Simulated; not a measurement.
# BeAs+ (triplet): from Hartree-Fock to the top rungs at distance As1–Be2 = 2.654 Å, cc-pVDZ, part 2 of 2

Gaussian basis; cc-pVDZ, core rule «outside noble gas», up to 15 orbitals frozen.

## 7. CCSDT(Q) on ROHF

Contents of in.yaml:

```yaml
crystal:
  periodic: [false, false, false]
  atoms:
    - {symbol: As, position_ang: [0.000000, 0.000000, 0.000000]}
    - {symbol: Be, position_ang: [0.000000, 0.000000, 2.654000]}
basis:
  gaussian: {orbitals: cc-pVDZ}
total_charge: 1
magnetization: {spin_polarized: false, initial_magnetization: 2}
correlation: {method: ccsdt_q, electrons: outside_noble_gas}
```

Run with:

```sh
$ dft run in.yaml --threads 1 --pin off --events-out ev --progress --plain --max-ram 2393MiB
```

The log of the run, shortened:

```text
Functional definition: HF
  name "HF"
  cite "Fock, Z. Phys. 61, 126 (1930) doi:10.1007/BF01340294"
  parent pbe
[...]
763 factors; integrals over basis functions are off by at most 1.5e-7 eV
[...]
mean field -61183.87346792 eV, -2248.4658780269 hartree, gradient 8.1e-6 eV, S^2 2.000000; 7 other end points of the search recorded, 0 dependent functions left out
[...]
determinant -61183.87346792 eV, -2248.4658780269 hartree, with singles and doubles -61186.93817816 eV, -2248.5785040511 hartree
determinant -61183.00535828 eV, -2248.4339755863 hartree, with singles and doubles -61185.67511715 eV, -2248.5320874150 hartree
determinant -61181.26298436 eV, -2248.3699445258 hartree, with singles and doubles -61183.83143895 eV, -2248.4643334910 hartree
determinant -61180.86129077 eV, -2248.3551825584 hartree, with singles and doubles -61183.79082890 eV, -2248.4628410992 hartree
determinant -61183.74707529 eV, -2248.4612331836 hartree, with singles and doubles -61186.93489605 eV, -2248.5783834359 hartree
determinant -61183.74707529 eV, -2248.4612331836 hartree, with singles and doubles -61186.93625756 eV, -2248.5784334705 hartree
determinant -61183.87346792 eV, -2248.4658780269 hartree, with singles and doubles -61186.93977770 eV, -2248.5785628329 hartree
unrestricted determinant -61184.41442824 eV, -2248.4857579522 hartree, S^2 2.6185
15 core orbitals not correlated: weight in the atoms' cores, before any rotation towards them, 1.000 or more for the frozen orbitals, at most 0.000 for the correlated occupied ones
reference -61183.87346792 eV, -2248.4658780269 hartree; 4, 2 occupied and 22, 24 virtual orbitals, 763 factors
second order -2.25831439 eV of doubles, -0.07784509 eV of singles
cycle   1  -2.80137628 eV  change   -4.6e-1 eV  update   8.4e-2
[...]
cycle  23  -3.21012488 eV  change    2.1e-7 eV  update   3.3e-7
perturbative correction -0.00694587 eV, -0.0002552561 hartree
Total energy: -61187.09053866 eV, -2248.5841031963 hartree
```

Run time: 7 s. Hardware: 1 thread of Arm Neoverse V2, shared host.

From the report: correlation -3.2171 eV; T1 0.053; largest double amplitude 0.21.

## 8. CCSDT(Q) on UHF

Changes to in.yaml since step 7:

```diff
@@ -8,3 +8,3 @@
 total_charge: 1
-magnetization: {spin_polarized: false, initial_magnetization: 2}
+magnetization: {spin_polarized: true, initial_magnetization: 2}
 correlation: {method: ccsdt_q, electrons: outside_noble_gas}
```

The command is unchanged.

The log of the run, shortened:

```text
Functional definition: HF
  name "HF"
  cite "Fock, Z. Phys. 61, 126 (1930) doi:10.1007/BF01340294"
  parent pbe
[...]
763 factors; integrals over basis functions are off by at most 1.5e-7 eV
[...]
mean field -61184.41442824 eV, -2248.4857579522 hartree, gradient 8.5e-6 eV, S^2 2.618539; 16 other end points of the search recorded, 0 dependent functions left out
determinant -61184.41442824 eV, -2248.4857579522 hartree, with singles and doubles -61186.93899855 eV, -2248.5785341997 hartree
determinant -61183.98060372 eV, -2248.4698151950 hartree, with singles and doubles -61186.86341257 eV, -2248.5757564662 hartree
determinant -61183.15718506 eV, -2248.4395551176 hartree, with singles and doubles -61185.69095980 eV, -2248.5326696217 hartree
determinant -61182.80496851 eV, -2248.4266113980 hartree, with singles and doubles -61184.95756861 eV, -2248.5057179928 hartree
[...]
determinant -61183.98060372 eV, -2248.4698151950 hartree, with singles and doubles -61186.89456169 eV, -2248.5769011753 hartree
determinant -61183.95813685 eV, -2248.4689895529 hartree, with singles and doubles -61186.92660501 eV, -2248.5780787455 hartree
determinant -61183.95813685 eV, -2248.4689895529 hartree, with singles and doubles -61186.93408200 eV, -2248.5783535201 hartree
15 core orbitals not correlated: weight in the atoms' cores, before any rotation towards them, 1.000 or more for the frozen orbitals, at most 0.000 for the correlated occupied ones
reference -61184.41442824 eV, -2248.4857579522 hartree; 4, 2 occupied and 22, 24 virtual orbitals, 763 factors
second order -1.81120872 eV of doubles, -0.00000000 eV of singles
cycle   1  -2.19586320 eV  change   -3.8e-1 eV  update   6.9e-2
[...]
cycle  25  -2.67828433 eV  change   -8.3e-8 eV  update   1.8e-7
perturbative correction -0.00605575 eV, -0.0002225447 hartree
Total energy: -61187.09876832 eV, -2248.5844056306 hartree
```

Wall time 11 s (1 thread of Arm Neoverse V2, shared host).

From the report: ⟨S²⟩ of the determinant 2.619 (pure triplet: 2.00); correlation -2.6843 eV; T1 0.101; largest double amplitude 0.23. The determinant is far from a pure spin state, so its energy mixes those of several spin states (harmless only where they are near-degenerate, as at dissociation).

## 9. CASSCF and MRCISD+Q, 4 electrons in 4 orbitals

Contents of in.yaml:

```yaml
crystal:
  periodic: [false, false, false]
  atoms:
    - {symbol: As, position_ang: [0.000000, 0.000000, 0.000000]}
    - {symbol: Be, position_ang: [0.000000, 0.000000, 2.654000]}
basis:
  gaussian: {orbitals: cc-pVDZ}
total_charge: 1
magnetization: {spin_polarized: false, initial_magnetization: 2}
correlation: {method: fic_mrcisd_q, electrons: outside_noble_gas, active_space: {window: {electrons: 4, orbitals: 4}}}
```

Launched as before.

The log of the run, shortened:

```text
Functional definition: HF
  name "HF"
  cite "Fock, Z. Phys. 61, 126 (1930) doi:10.1007/BF01340294"
  parent pbe
[...]
459 factors; integrals over basis functions are off by at most 1.2e-3 eV
[...]
mean field -61183.87346601 eV, -2248.4658779570 hartree, gradient 1.5e-6 eV, S^2 2.000000; 5 other end points of the search recorded, 0 dependent functions left out
reference -61183.87346601 eV, -2248.4658779570 hartree; 19, 17 occupied and 22, 24 virtual orbitals, 459 factors
state -61184.65017685 eV, -2248.4944215537 hartree
contracted CI cycle   1: correlation 0.00000000 eV, 0.0000000000 hartree, residual 9.33e0 eV
contracted CI cycle   2: correlation -2.20697206 eV, -0.0811047272 hartree, residual 1.40e0 eV
contracted CI cycle   3: correlation -2.27016239 eV, -0.0834269289 hartree, residual 4.85e-1 eV
contracted CI cycle   4: correlation -2.27865014 eV, -0.0837388483 hartree, residual 1.84e-1 eV
contracted CI cycle   5: correlation -2.27962671 eV, -0.0837747363 hartree, residual 5.96e-2 eV
contracted CI cycle   6: correlation -2.27973533 eV, -0.0837787280 hartree, residual 2.12e-2 eV
contracted CI cycle   7: correlation -2.27974844 eV, -0.0837792101 hartree, residual 7.04e-3 eV
contracted CI cycle   8: correlation -2.27975002 eV, -0.0837792679 hartree, residual 2.57e-3 eV
contracted CI cycle   9: correlation -2.27975023 eV, -0.0837792756 hartree, residual 8.98e-4 eV
state -61184.65017685 eV, -2248.4944215537 hartree; corrected -61187.09072730 eV, -2248.5841101286 hartree
Total energy: -61187.09072730 eV, -2248.5841101286 hartree
```

It took 1.3 s on 1 thread of Arm Neoverse V2, shared host.

From the report: 10 determinants; active occupations 1.77, 1.00, 1.00, 0.23.

## 10. CASSCF and NEVPT2, 4 electrons in 4 orbitals

Changes to in.yaml since step 9:

```diff
@@ -9,2 +9,2 @@
 magnetization: {spin_polarized: false, initial_magnetization: 2}
-correlation: {method: fic_mrcisd_q, electrons: outside_noble_gas, active_space: {window: {electrons: 4, orbitals: 4}}}
+correlation: {method: sc_nevpt2, electrons: outside_noble_gas, active_space: {window: {electrons: 4, orbitals: 4}}}
```

The command is unchanged.

The log of the run:

```text
Functional definition: HF
  name "HF"
  cite "Fock, Z. Phys. 61, 126 (1930) doi:10.1007/BF01340294"
  parent pbe
  exchange = exact_x
  correlation = 0
459 factors; integrals over basis functions are off by at most 1.2e-3 eV
mean field evaluation 1: about -61183.3598 eV, gradient 9.2e0 eV
mean field evaluation 2: about -61183.3680 eV, gradient 9.2e0 eV
mean field evaluation 4: about -61183.8584 eV, gradient 1.2e0 eV
mean field evaluation 8: about -61183.8735 eV, gradient 7.3e-4 eV
mean field evaluation 16: about -61182.9819 eV, gradient 1.5e0 eV
mean field evaluation 32: about -61183.0053 eV, gradient 1.2e-6 eV
mean field -61183.87346601 eV, -2248.4658779570 hartree, gradient 1.5e-6 eV, S^2 2.000000; 5 other end points of the search recorded, 0 dependent functions left out
reference -61183.87346601 eV, -2248.4658779570 hartree; 19, 17 occupied and 22, 24 virtual orbitals, 459 factors
state -61184.65017685 eV, -2248.4944215537 hartree
state -61184.65017685 eV, -2248.4944215537 hartree; corrected -61186.48223469 eV, -2248.5617484375 hartree
Total energy: -61186.48223469 eV, -2248.5617484375 hartree
```

It took 1.1 s on 1 thread of Arm Neoverse V2, shared host.

From the report: 10 determinants; active occupations 1.77, 1.00, 1.00, 0.23.

## 11. Full CI

Changes to in.yaml since step 10:

```diff
@@ -9,2 +9,2 @@
 magnetization: {spin_polarized: false, initial_magnetization: 2}
-correlation: {method: sc_nevpt2, electrons: outside_noble_gas, active_space: {window: {electrons: 4, orbitals: 4}}}
+correlation: {method: fci, electrons: outside_noble_gas}
```

Launched as before.

The log of the run, shortened:

```text
Functional definition: HF
  name "HF"
  cite "Fock, Z. Phys. 61, 126 (1930) doi:10.1007/BF01340294"
  parent pbe
[...]
763 factors; integrals over basis functions are off by at most 1.5e-7 eV
[...]
mean field -61183.87346792 eV, -2248.4658780269 hartree, gradient 8.1e-6 eV, S^2 2.000000; 5 other end points of the search recorded, 0 dependent functions left out
[...]
determinant -61183.87346792 eV, -2248.4658780269 hartree, with singles and doubles -61186.93798240 eV, -2248.5784968569 hartree
determinant -61183.00535828 eV, -2248.4339755863 hartree, with singles and doubles -61185.67490404 eV, -2248.5320795835 hartree
unrestricted determinant -61184.41442824 eV, -2248.4857579522 hartree, S^2 2.6185
15 core orbitals not correlated: weight in the atoms' cores, before any rotation towards them, 1.000 or more for the frozen orbitals, at most 0.000 for the correlated occupied ones
reference -61183.87346792 eV, -2248.4658780269 hartree; 4, 2 occupied and 22, 24 virtual orbitals, 763 factors
state -61187.09153317 eV, -2248.5841397439 hartree
Total energy: -61187.09153317 eV, -2248.5841397439 hartree
```

It took 13 s on 1 thread of Arm Neoverse V2, shared host.

From the report: 1,689,344 determinants, symmetry A2.

## 12. Natural occupations

Natural occupations of the FCI state about the gap (report; correlated orbitals 1 to 10): 1.948, 1.796, 0.987, 0.987, 0.162, 0.023, 0.023, 0.020, 0.010, 0.010. The count of effectively unpaired electrons, Σ n²(2 − n)², is 2.24; a single determinant of this spin has 2.

## 13. All levels against the top one

The yardstick is full CI for this spin, exact in this basis with these frozen cores. Rows without a time come out of other runs: HF, MP2 and CCSD of CCSD(T), CCSDT of CCSDT(Q), CASSCF and MRCISD of the multireference runs. The times of RCCSD(T), UCCSD(T) include forces.

Differences are taken before rounding.

| method | energy from the lowest RHF (meV) | from FCI (meV) | time |
| --- | --- | --- | --- |
| RHF | 0.0 | +3218.1 |  |
| UHF | -540.9 | +2677.1 |  |
| RMP2 | -2336.1 | +881.9 |  |
| UMP2 | -2352.2 | +865.9 |  |
| CISD | -2941.8 | +276.3 | 1.1 s |
| RCCSD | -3066.3 | +151.8 |  |
| UCCSD | -3082.3 | +135.7 |  |
| RCCSD(T) | -3175.4 | +42.7 | 3.8 s |
| UCCSD(T) | -3172.8 | +45.2 | 7 s |
| BCCD(T) | -3174.4 | +43.6 | 3.4 s |
| RCCSDT | -3210.1 | +7.9 |  |
| UCCSDT | -3219.2 | -1.2 |  |
| RCCSDT(Q) | -3217.1 | +1.0 | 7 s |
| UCCSDT(Q) | -3225.3 | -7.2 | 11 s |
| CASSCF pair | -776.7 | +2441.4 |  |
| NEVPT2 pair | -2608.8 | +609.3 | 1.1 s |
| MRCISD pair | -3056.5 | +161.6 |  |
| MRCISD+Q pair | -3217.3 | +0.8 | 1.3 s |
| FCI | -3218.1 | 0 | 13 s |

Among the levels timed on like hardware and quicker than the yardstick, those that no quicker one beats, quickest first: CISD (1.1 s, +276.3 meV); MRCISD+Q pair (1.3 s, +0.8 meV).

## 14. What came out

What follows sums up all 2 parts.

| quantity | value |
| --- | --- |
| FCI below the RHF energy | -3.2181 eV |
| RMP2 from FCI | +881.9 meV |
| UMP2 from FCI | +865.9 meV |
| RCCSD from FCI | +151.8 meV |
| RCCSD(T) from FCI | +42.7 meV |
| UCCSD(T) from FCI | +45.2 meV |
| RCCSDT(Q) from FCI | +1.0 meV |
| UCCSDT(Q) from FCI | -7.2 meV |
| NEVPT2 pair from FCI | +609.3 meV |
| MRCISD+Q pair from FCI | +0.8 meV |
| levels within 1 kcal/mol (43 meV) | RCCSD(T), RCCSDT, UCCSDT, RCCSDT(Q), UCCSDT(Q), MRCISD+Q pair |
| T1 diagnostic | 0.055 |
| effectively unpaired electrons | 2.24 |

**Reading.** RCCSD(T) misses by +42.7 meV, 1.3 % of the correlation energy. UCCSDT(Q) falls below full CI: unrestricted runs freeze a spin-polarised core, another one than full CI's, and coupled cluster isn't variational. The occupations show some static correlation. Of the multireference levels listed MRCISD+Q pair comes nearest in total energy (+0.8 meV), which doesn't show that its space is the better one. These misses are within one basis, not against nature; the frozen cores of restricted and unrestricted runs differ, which can shift their rows.

For cost: MRCISD+Q pair gets within 0.8 meV in 1.3 s, where FCI took 13 s; the quickest level in the cost chart, CISD, takes 1.1 s and misses by 276.3 meV.
